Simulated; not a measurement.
# KI: two normal modes frozen in, part 2 of 3

Aim: map the energy of KI (Fm-3m, No. 225; 2 atoms in the cell) over two coordinates, and find its wells, ridges and stiffness.

DFT LDA, scalar-relativistic, plane waves, PAW. The steps go on from the part before.

### 5 The zero of the map

The input, input.yaml:

```yaml
crystal:
  lattice:
    - [0.0, 3.4109309835, 3.4109309835]
    - [3.4109309835, 0.0, 3.4109309835]
    - [3.4109309835, 3.4109309835, 0.0]
  atoms:
    - { symbol: K, position: [0.0, 0.0, 0.0] }
    - { symbol: I, position: [0.5, 0.5, 0.5] }
basis:
  ecutwfc: 420
kpoints:
  mp_grid: { grid: [6, 6, 6] }
hamiltonian:
  xc: lda
  pseudopotentials: { kind: paw }
scf:
  occupations: { method: gaussian, width: 0.05 }
output:
  forces: true
  stress: true
  eigenvalues: true
```

The run is started by

```sh
$ dft run input.yaml --threads 1 --pin off --max-ram 2048MiB --backend cpu --events-out ev --progress --plain --runs-dir out
```

Log, cut to the lines that bear on the results:

```text
Warning: RAYON_NUM_THREADS=1 ignored (pool sized by the plan → 1); use --threads N
[...]
Pseudopotentials: kind: paw
Pseudopotential: K, paw, valence charge 9, recommended cutoff 420 eV (normal), K.paw
Pseudopotential: I, paw, valence charge 17, recommended cutoff 420 eV (normal), I.paw
Functional definition: SPW92
[...]
Crystal: 2 atoms, lattice volume = 79.369 Å³
Basis set: ecut = 420 eV, 1471 PW (Γ)
[...]
  atom   2  I      0.00000000    -0.00000000     0.00000000
[...]
--- Stress (GPa, compression-positive) ---
       -0.030507       0.000000       0.000000
       -0.000000      -0.030507      -0.000000
        0.000000      -0.000000      -0.030507
  P = ⅓ Tr σ = -0.0305 GPa (-0.305 kbar)
--- Band table (eV; the first three rows and the last of 16) ---
  k-point 0: bands = ["-39.9226", "-39.9226", "-39.9187", "-39.9187", "-39.9187", "-25.1462", "-8.8482", "-8.8482", "-8.8482", "-7.9081", "2.8832", "2.8832", "2.8832", "6.7473", "9.1221", "9.1221", "9.1221"]
[...]
```

Wall time 2.7 s (1 thread of Arm Neoverse N1, shared host); peak memory 0.3 GiB.

### 6 Normal modes

input.yaml: that of step 5 with these lines changed.

```diff
@@ -18,4 +18,8 @@
 output:
-  forces: true
-  stress: true
   eigenvalues: true
+phonons:
+  method: fd
+  supercell: [1, 1, 1]
+  amplitude: 0.02
+  eigenvectors: true
+  dielectric: false
```

The run is started by

```sh
$ dft run input.yaml --threads 1 --pin off --max-ram 2048MiB --backend cpu --events-out ev --progress --plain --runs-dir out
```

Log, cut to the lines that bear on the results:

```text
Warning: RAYON_NUM_THREADS=1 ignored (pool sized by the plan → 1); use --threads N
[...]
Pseudopotentials: kind: paw
Pseudopotential: K, paw, valence charge 9, recommended cutoff 420 eV (normal), K.paw
Pseudopotential: I, paw, valence charge 17, recommended cutoff 420 eV (normal), I.paw
Functional definition: SPW92
[...]
Crystal: 2 atoms, lattice volume = 79.369 Å³
Basis set: ecut = 420 eV, 1471 PW (Γ)
[...]
  ASR residual: 1.622e-4 → 0.000e0 eV/Å²; symmetrization residual: 1.970e-5 eV/Å²
  largest component of a force at the reference: 5.5e-29 eV/Å
  ASR residual per site (eV/Å²): 1.00e-4 1.62e-4
  Γ frequencies (cm⁻¹): 0.00 0.00 0.00 114.43 114.43 114.43
  density of states and harmonic sums: on the 16×16×16 q-mesh, interpolated from the force constants of a 1×1×1 supercell (no non-analytic term)
  largest difference from the sums on the solved wave vectors: F 7.18e-1 eV, S 9.77e-4 and C_V 2.58e-4 eV/K
[...]
```

It took 16 s on 1 thread of Arm Neoverse N1, shared host; peak memory 0.36 GiB.

The modes, lowest first (cm⁻¹, without the LO–TO term): 1: 0, 2: 0, 3: 0, 4: 114, 5: 114, 6: 114. Three modes near zero are the rigid translations.

### 7 The grid

The energy is mapped over two normal modes frozen in (zone-centre modes of the cell shown).

First coordinate, amplitude of mode 5 (114 cm⁻¹), largest displacement: 11 values from −0.494 Å. Second coordinate, amplitude of mode 6 (114 cm⁻¹), largest displacement: 11 values from −0.494 Å.

Nothing else is relaxed (the cell and all other modes fixed). Energies count from the relaxed high-symmetry cell. Points are written as (first, second).

The patterns, per unit of each coordinate (Å):

| atom | x1 | y1 | z1 | x2 | y2 | z2 |
| --- | --- | --- | --- | --- | --- | --- |
| K1 | 0.000 | 1.000 | 0.000 | 0.000 | 0.000 | 1.000 |
| I2 | 0.000 | -0.308 | 0.000 | 0.000 | 0.000 | -0.308 |

Below, 8 of the grid's runs; all are launched alike.

### 8 Point (−0.099 Å, −0.099 Å)

The input, input.yaml:

```yaml
crystal:
  lattice:
    - [0.0, 3.4109309835, 3.4109309835]
    - [3.4109309835, 0.0, 3.4109309835]
    - [3.4109309835, 3.4109309835, 0.0]
  atoms:
    - { symbol: K, position: [-0.0289656989, 0.0, 0.0] }
    - { symbol: I, position: [0.5089241111, 0.5, 0.5] }
basis:
  ecutwfc: 420
kpoints:
  mp_grid: { grid: [6, 6, 6] }
hamiltonian:
  xc: lda
  pseudopotentials: { kind: paw }
scf:
  occupations: { method: gaussian, width: 0.05 }
output:
  forces: true
  stress: true
  eigenvalues: true
```

The run is started by

```sh
$ dft run input.yaml --threads 1 --pin off --max-ram 2048MiB --backend cpu --events-out ev --progress --plain --runs-dir out
```

Log, cut to the lines that bear on the results:

```text
Warning: RAYON_NUM_THREADS=1 ignored (pool sized by the plan → 1); use --threads N
[...]
Pseudopotentials: kind: paw
Pseudopotential: K, paw, valence charge 9, recommended cutoff 420 eV (normal), K.paw
Pseudopotential: I, paw, valence charge 17, recommended cutoff 420 eV (normal), I.paw
Functional definition: SPW92
[...]
Crystal: 2 atoms, lattice volume = 79.369 Å³
Basis set: ecut = 420 eV, 1471 PW (Γ)
[...]
  atom   2  I      0.00000000    -0.18984573    -0.18984573
[...]
--- Stress (GPa, compression-positive) ---
       -0.085079       0.000000      -0.000000
        0.000000       0.280408      -0.095504
       -0.000000      -0.095504       0.280408
  P = ⅓ Tr σ = 0.1586 GPa (1.586 kbar)
--- Band table (eV; the first three rows and the last of 46) ---
  k-point 0: bands = ["-39.9223", "-39.9219", "-39.9183", "-39.9182", "-39.9179", "-25.1417", "-8.8575", "-8.8488", "-8.8430", "-7.8988", "2.8690", "2.8707", "2.8728", "6.7447", "9.1146", "9.1504", "9.1742"]
[...]
```

Run time: 10 s. Hardware: 1 thread of Arm Neoverse N1, shared host; peak memory 0.35 GiB.

Energy on the map's scale: 0.024 eV.

### 9 The run at (−0.296 Å, −0.099 Å)

input.yaml: that of step 8 with these lines changed.

```diff
@@ -6,4 +6,4 @@
   atoms:
-    - { symbol: K, position: [-0.0289656989, 0.0, 0.0] }
-    - { symbol: I, position: [0.5089241111, 0.5, 0.5] }
+    - { symbol: K, position: [-0.0579313979, 0.0289656989, -0.0289656989] }
+    - { symbol: I, position: [0.5178482222, 0.4910758889, 0.5089241111] }
 basis:
```

The run is started by

```sh
$ dft run input.yaml --threads 1 --pin off --max-ram 2048MiB --backend cpu --events-out ev --progress --plain --runs-dir out
```

Log, cut to the lines that bear on the results:

```text
[...]
SCF converged after 6 iterations
Free energy (F): -8854.956192 eV
[...]
E sigma→0 (E₀):  -8854.956192 eV
Fermi energy:    4.784247 eV
[...]
--- Forces (eV/Å), atoms counted from 1 ---
  atom   1  K      0.00000000     0.78795956     0.14925857
  atom   2  I      0.00000000    -0.78812191    -0.14928092
[...]
--- Stress (GPa, compression-positive) ---
       -0.291279       0.000000       0.000000
        0.000000       3.210057      -0.328745
        0.000000      -0.328745       0.049964
  P = ⅓ Tr σ = 0.9896 GPa (9.896 kbar)
--- Band table (eV; the first three rows and the last of 68) ---
  k-point 0: bands = ["-39.9214", "-39.9197", "-39.9177", "-39.9155", "-39.9151", "-25.1271", "-8.9340", "-8.8322", "-8.8252", "-7.8515", "2.8197", "2.8218", "2.8372", "6.7313", "9.1412", "9.2628", "9.3227"]
[...]
```

Wall time 15 s (1 thread of Arm Neoverse N1, shared host); peak memory 0.38 GiB.

That is 0.141 eV from the zero.

### 10 The run at (−0.296 Å, −0.296 Å)

input.yaml: that of step 9 with these lines changed.

```diff
@@ -6,4 +6,4 @@
   atoms:
-    - { symbol: K, position: [-0.0579313979, 0.0289656989, -0.0289656989] }
-    - { symbol: I, position: [0.5178482222, 0.4910758889, 0.5089241111] }
+    - { symbol: K, position: [-0.0868970968, 0.0, 0.0] }
+    - { symbol: I, position: [0.5267723332, 0.5, 0.5] }
 basis:
```

The run is started by

```sh
$ dft run input.yaml --threads 1 --pin off --max-ram 2048MiB --backend cpu --events-out ev --progress --plain --runs-dir out
```

Log, cut to the lines that bear on the results:

```text
[...]
SCF converged after 6 iterations
Free energy (F): -8854.861507 eV
[...]
E sigma→0 (E₀):  -8854.861507 eV
Fermi energy:    4.755696 eV
[...]
--- Forces (eV/Å), atoms counted from 1 ---
  atom   1  K      0.00000000     0.65394937     0.65394937
  atom   2  I      0.00000000    -0.65403365    -0.65403365
[...]
--- Stress (GPa, compression-positive) ---
       -0.477129       0.000000      -0.000000
        0.000000       2.780625      -1.082910
       -0.000000      -1.082910       2.780625
  P = ⅓ Tr σ = 1.6947 GPa (16.947 kbar)
--- Band table (eV; the first three rows and the last of 46) ---
  k-point 0: bands = ["-39.9195", "-39.9174", "-39.9146", "-39.9144", "-39.9120", "-25.1129", "-8.9295", "-8.8678", "-8.8087", "-7.8296", "2.7822", "2.7867", "2.7929", "6.7185", "9.0524", "9.3839", "9.5711"]
[...]
```

Run time: 10 s. Hardware: 1 thread of Arm Neoverse N1, shared host; peak memory 0.35 GiB.

Energy on the map's scale: 0.236 eV.

### 11 The run at (−0.296 Å, −0.198 Å)

input.yaml: that of step 10 with these lines changed.

```diff
@@ -6,4 +6,4 @@
   atoms:
-    - { symbol: K, position: [-0.0868970968, 0.0, 0.0] }
-    - { symbol: I, position: [0.5267723332, 0.5, 0.5] }
+    - { symbol: K, position: [-0.0724142474, 0.0144828495, -0.0144828495] }
+    - { symbol: I, position: [0.5223102777, 0.4955379445, 0.5044620555] }
 basis:
```

The run is started by

```sh
$ dft run input.yaml --threads 1 --pin off --max-ram 2048MiB --backend cpu --events-out ev --progress --plain --runs-dir out
```

Log, cut to the lines that bear on the results:

```text
Warning: RAYON_NUM_THREADS=1 ignored (pool sized by the plan → 1); use --threads N
[...]
Pseudopotentials: kind: paw
Pseudopotential: K, paw, valence charge 9, recommended cutoff 420 eV (normal), K.paw
Pseudopotential: I, paw, valence charge 17, recommended cutoff 420 eV (normal), I.paw
Functional definition: SPW92
[...]
Crystal: 2 atoms, lattice volume = 79.369 Å³
Basis set: ecut = 420 eV, 1471 PW (Γ)
[...]
  atom   2  I      0.00000000    -0.73905264    -0.34881282
[...]
--- Stress (GPa, compression-positive) ---
       -0.362862       0.000000       0.000000
        0.000000       3.042182      -0.680146
        0.000000      -0.680146       1.032794
  P = ⅓ Tr σ = 1.2374 GPa (12.374 kbar)
--- Band table (eV; the first three rows and the last of 68) ---
  k-point 0: bands = ["-39.9205", "-39.9188", "-39.9164", "-39.9151", "-39.9138", "-25.1212", "-8.9260", "-8.8475", "-8.8185", "-7.8456", "2.8032", "2.8088", "2.8203", "6.7271", "9.0868", "9.3088", "9.4374"]
[...]
```

Wall time 15 s (1 thread of Arm Neoverse N1, shared host); peak memory 0.38 GiB.

Energy on the map's scale: 0.172 eV.

### 12 The run at (−0.296 Å, 0.000 Å)

input.yaml: that of step 11 with these lines changed.

```diff
@@ -6,4 +6,4 @@
   atoms:
-    - { symbol: K, position: [-0.0724142474, 0.0144828495, -0.0144828495] }
-    - { symbol: I, position: [0.5223102777, 0.4955379445, 0.5044620555] }
+    - { symbol: K, position: [-0.0434485484, 0.0434485484, -0.0434485484] }
+    - { symbol: I, position: [0.5133861666, 0.4866138334, 0.5133861666] }
 basis:
```

The run is started by

```sh
$ dft run input.yaml --threads 1 --pin off --max-ram 2048MiB --backend cpu --events-out ev --progress --plain --runs-dir out
```

Log, cut to the lines that bear on the results:

```text
Warning: RAYON_NUM_THREADS=1 ignored (pool sized by the plan → 1); use --threads N
[...]
Pseudopotentials: kind: paw
Pseudopotential: K, paw, valence charge 9, recommended cutoff 420 eV (normal), K.paw
Pseudopotential: I, paw, valence charge 17, recommended cutoff 420 eV (normal), I.paw
Functional definition: SPW92
[...]
Crystal: 2 atoms, lattice volume = 79.369 Å³
Basis set: ecut = 420 eV, 1471 PW (Γ)
[...]
  atom   2  I     -0.00000000    -0.80416904     0.00000000
[...]
--- Stress (GPa, compression-positive) ---
       -0.266904      -0.000000       0.000000
       -0.000000       3.267878       0.000000
        0.000000       0.000000      -0.266904
  P = ⅓ Tr σ = 0.9114 GPa (9.114 kbar)
--- Band table (eV; the first three rows and the last of 30) ---
  k-point 0: bands = ["-39.9217", "-39.9200", "-39.9182", "-39.9156", "-39.9156", "-25.1292", "-8.9374", "-8.8275", "-8.8275", "-7.8528", "2.8261", "2.8261", "2.8426", "6.7325", "9.1964", "9.2474", "9.2474"]
[...]
```

Wall time 7.2 s (1 thread of Arm Neoverse N1, shared host); peak memory 0.33 GiB.

Energy on the map's scale: 0.132 eV.

### 13 The run at (−0.099 Å, 0.000 Å)

input.yaml: that of step 12 with these lines changed.

```diff
@@ -6,4 +6,4 @@
   atoms:
-    - { symbol: K, position: [-0.0434485484, 0.0434485484, -0.0434485484] }
-    - { symbol: I, position: [0.5133861666, 0.4866138334, 0.5133861666] }
+    - { symbol: K, position: [-0.0144828495, 0.0144828495, -0.0144828495] }
+    - { symbol: I, position: [0.5044620555, 0.4955379445, 0.5044620555] }
 basis:
@@ -21 +21,5 @@
   eigenvalues: true
+  write_density: true
+  write_potential: true
+  elf: true
+  volumetric_format: npy
```

The run is started by

```sh
$ dft run input.yaml --threads 1 --pin off --max-ram 2048MiB --backend cpu --events-out ev --progress --plain --runs-dir out
```

Log, cut to the lines that bear on the results:

```text
[...]
SCF converged after 6 iterations
Free energy (F): -8855.084844 eV
[...]
E sigma→0 (E₀):  -8855.084844 eV
Fermi energy:    4.811850 eV
[...]
--- Forces (eV/Å), atoms counted from 1 ---
  atom   1  K     -0.00000000     0.19450826     0.00000000
  atom   2  I     -0.00000000    -0.19459939     0.00000000
[...]
--- Stress (GPa, compression-positive) ---
       -0.057993      -0.000000       0.000000
       -0.000000       0.310842       0.000000
        0.000000       0.000000      -0.057993
  P = ⅓ Tr σ = 0.0650 GPa (0.650 kbar)
--- Band table (eV; the first three rows and the last of 30) ---
  k-point 0: bands = ["-39.9225", "-39.9222", "-39.9187", "-39.9183", "-39.9183", "-25.1440", "-8.8559", "-8.8456", "-8.8456", "-7.9033", "2.8768", "2.8768", "2.8772", "6.7460", "9.1304", "9.1362", "9.1362"]
[...]
```

Wall time 9.9 s (1 thread of Arm Neoverse N1, shared host); peak memory 0.34 GiB.

The maps below are laid out on this run's own conventional cell (a, b, c = 4.824, 4.824, 6.822 Å).

Density in a lattice plane of the grid's cell (edges 4.82 and 6.82 Å, at 0.000 of the third edge), which holds K and I.

Ten even steps from '0' (0.01 e/Å³) to '9' (18.44 e/Å³):
```
2210000000000012
1100000000000001
0000000000000000
0000000000000000
0000000000000000
0000000000000000
0000000000000000
1100000000000001
7410000000000014
9720000000000027
6410000000000014
1000000000000000
0000000000000000
0000000000000000
0000000000000000
0000000000000000
0000000000000000
0000000000000000
1100000000000001
2210000000000012
```
Columns run along the first of these edges and rows up along the second, over one cell in 16 and 20 even steps from the bottom left corner. Atoms in the plane (fractional): K at (0.00, 0.99), I at (0.00, 0.50).

ELF in the same plane.

Ten even steps from ' ' (0.01) to '@' (0.88):
```
##@@@@%%--              --%%@@@@
@@@@@@**..              ..**@@@@
%%##++::                  ::++##
..                              
::::::....              ....::::
%%%%%%##++--          --++##%%%%
####%%%%%%**::      ::**%%%%%%##
++**##%%%%##==      ==##%%%%##**
::--**##%%%%++..  ..++%%%%##**--
##::++##%%%%++..  ..++%%%%##++::
::--**##%%%%++..  ..++%%%%##**--
****##%%%%##==      ==##%%%%##**
##%%%%%%%%++::      ::++%%%%%%%%
%%%%%%##++::          ::++##%%%%
------::..              ..::----
                                
++==::                      ::==
@@@@%%==                  ==%%@@
@@@@@@##::              ::##@@@@
**%%@@%%--              --%%@@%%
```
Columns run along the first of these edges and rows up along the second, over one cell in 16 and 20 even steps from the bottom left corner. Atoms in the plane (fractional): K at (0.00, 0.99), I at (0.00, 0.50).

Both are smooth fields of the valence electrons: close to the nuclei they are not physical.

The highest ELF values outside the cores: 0.79 beside I, off the lines to its neighbours, 1.4 Å from I.

On the map this point reads 0.012 eV.

### 14 The run at (−0.198 Å, 0.000 Å)

The input, input.yaml:

```yaml
crystal:
  lattice:
    - [0.0, 3.4109309835, 3.4109309835]
    - [3.4109309835, 0.0, 3.4109309835]
    - [3.4109309835, 3.4109309835, 0.0]
  atoms:
    - { symbol: K, position: [-0.0289656989, 0.0289656989, -0.0289656989] }
    - { symbol: I, position: [0.5089241111, 0.4910758889, 0.5089241111] }
basis:
  ecutwfc: 420
kpoints:
  mp_grid: { grid: [6, 6, 6] }
hamiltonian:
  xc: lda
  pseudopotentials: { kind: paw }
scf:
  occupations: { method: gaussian, width: 0.05 }
output:
  forces: true
  stress: true
  eigenvalues: true
```

The run is started by

```sh
$ dft run input.yaml --threads 1 --pin off --max-ram 2048MiB --backend cpu --events-out ev --progress --plain --runs-dir out
```

Log, cut to the lines that bear on the results:

```text
[...]
SCF converged after 6 iterations
Free energy (F): -8855.044551 eV
[...]
E sigma→0 (E₀):  -8855.044551 eV
Fermi energy:    4.801541 eV
[...]
--- Forces (eV/Å), atoms counted from 1 ---
  atom   1  K     -0.00000000     0.44259568     0.00000000
  atom   2  I     -0.00000000    -0.44275164     0.00000000
[...]
--- Stress (GPa, compression-positive) ---
       -0.138506      -0.000000       0.000000
       -0.000000       1.372217       0.000000
        0.000000       0.000000      -0.138506
  P = ⅓ Tr σ = 0.3651 GPa (3.651 kbar)
--- Band table (eV; the first three rows and the last of 30) ---
  k-point 0: bands = ["-39.9222", "-39.9211", "-39.9185", "-39.9171", "-39.9171", "-25.1377", "-8.8825", "-8.8383", "-8.8383", "-7.8867", "2.8578", "2.8578", "2.8615", "6.7415", "9.1554", "9.1782", "9.1782"]
[...]
```

Wall time 7.2 s (1 thread of Arm Neoverse N1, shared host); peak memory 0.33 GiB.

On the map this point reads 0.053 eV.

### 15 Grid point (−0.198 Å, −0.198 Å)

input.yaml: that of step 14 with these lines changed.

```diff
@@ -6,4 +6,4 @@
   atoms:
-    - { symbol: K, position: [-0.0289656989, 0.0289656989, -0.0289656989] }
-    - { symbol: I, position: [0.5089241111, 0.4910758889, 0.5089241111] }
+    - { symbol: K, position: [-0.0579313979, 0.0, 0.0] }
+    - { symbol: I, position: [0.5178482222, 0.5, 0.5] }
 basis:
```

The run is started by

```sh
$ dft run input.yaml --threads 1 --pin off --max-ram 2048MiB --backend cpu --events-out ev --progress --plain --runs-dir out
```

Log, cut to the lines that bear on the results:

```text
[...]
SCF converged after 6 iterations
Free energy (F): -8854.997050 eV
[...]
E sigma→0 (E₀):  -8854.997050 eV
Fermi energy:    4.789128 eV
[...]
--- Forces (eV/Å), atoms counted from 1 ---
  atom   1  K      0.00000000     0.40222175     0.40222175
  atom   2  I      0.00000000    -0.40231909    -0.40231909
[...]
--- Stress (GPa, compression-positive) ---
       -0.240915       0.000000      -0.000000
        0.000000       1.215800      -0.420360
       -0.000000      -0.420360       1.215800
  P = ⅓ Tr σ = 0.7302 GPa (7.302 kbar)
--- Band table (eV; the first three rows and the last of 46) ---
  k-point 0: bands = ["-39.9211", "-39.9199", "-39.9167", "-39.9166", "-39.9153", "-25.1295", "-8.8851", "-8.8531", "-8.8288", "-7.8716", "2.8309", "2.8362", "2.8423", "6.7359", "9.0917", "9.2368", "9.3272"]
[...]
```

Run time: 11 s. Hardware: 1 thread of Arm Neoverse N1, shared host; peak memory 0.35 GiB.

That is 0.100 eV from the zero.

### 16 Energy over the grid

21 points were computed, 100 more follow by symmetry. Energies in eV, from the relaxed high-symmetry cell:

```
amplitude of mode 6 (114 cm⁻¹), largest displacement (Å) ↓, amplitude of mode 5 (114 cm⁻¹), largest displacement (Å) →  −0.494  −0.395  −0.296  −0.198  −0.099  0.000  0.099  0.198  0.296  0.395  0.494
                                                                                                                 0.494   0.730   0.605   0.539   0.508   0.496  0.493  0.496  0.508  0.539  0.605  0.730
                                                                                                                 0.395   0.605   0.442   0.349   0.299   0.275  0.268  0.275  0.299  0.349  0.442  0.605
                                                                                                                 0.296   0.539   0.349   0.236   0.172   0.141  0.132  0.141  0.172  0.236  0.349  0.539
                                                                                                                 0.198   0.508   0.299   0.172   0.100   0.064  0.053  0.064  0.100  0.172  0.299  0.508
                                                                                                                 0.099   0.496   0.275   0.141   0.064   0.024  0.012  0.024  0.064  0.141  0.275  0.496
                                                                                                                 0.000   0.493   0.268   0.132   0.053   0.012  0.000  0.012  0.053  0.132  0.268  0.493
                                                                                                                −0.099   0.496   0.275   0.141   0.064   0.024  0.012  0.024  0.064  0.141  0.275  0.496
                                                                                                                −0.198   0.508   0.299   0.172   0.100   0.064  0.053  0.064  0.100  0.172  0.299  0.508
                                                                                                                −0.296   0.539   0.349   0.236   0.172   0.141  0.132  0.141  0.172  0.236  0.349  0.539
                                                                                                                −0.395   0.605   0.442   0.349   0.299   0.275  0.268  0.275  0.299  0.349  0.442  0.605
                                                                                                                −0.494   0.730   0.605   0.539   0.508   0.496  0.493  0.496  0.508  0.539  0.605  0.730
```

On the same grid, largest force on an atom (eV/Å):

```csv
"amplitude of mode 6 (114 cm⁻¹), largest displacement (Å) ↓, amplitude of mode 5 (114 cm⁻¹), largest displacement (Å) →",−0.494,−0.395,−0.296,−0.198,−0.099,0.000,0.099,0.198,0.296,0.395,0.494
0.494,1.81,1.76,1.90,2.05,2.15,2.18,2.15,2.05,1.90,1.76,1.81
0.395,1.76,1.34,1.25,1.28,1.33,1.35,1.33,1.28,1.25,1.34,1.76
0.296,1.90,1.25,0.93,0.82,0.80,0.80,0.80,0.82,0.93,1.25,1.90
0.198,2.05,1.28,0.82,0.57,0.47,0.44,0.47,0.57,0.82,1.28,2.05
0.099,2.15,1.33,0.80,0.47,0.27,0.20,0.27,0.47,0.80,1.33,2.15
0.000,2.18,1.35,0.80,0.44,0.20,0.00,0.20,0.44,0.80,1.35,2.18
−0.099,2.15,1.33,0.80,0.47,0.27,0.20,0.27,0.47,0.80,1.33,2.15
−0.198,2.05,1.28,0.82,0.57,0.47,0.44,0.47,0.57,0.82,1.28,2.05
−0.296,1.90,1.25,0.93,0.82,0.80,0.80,0.80,0.82,0.93,1.25,1.90
−0.395,1.76,1.34,1.25,1.28,1.33,1.35,1.33,1.28,1.25,1.34,1.76
−0.494,1.81,1.76,1.90,2.05,2.15,2.18,2.15,2.05,1.90,1.76,1.81
```

[end of part 2 of 3]
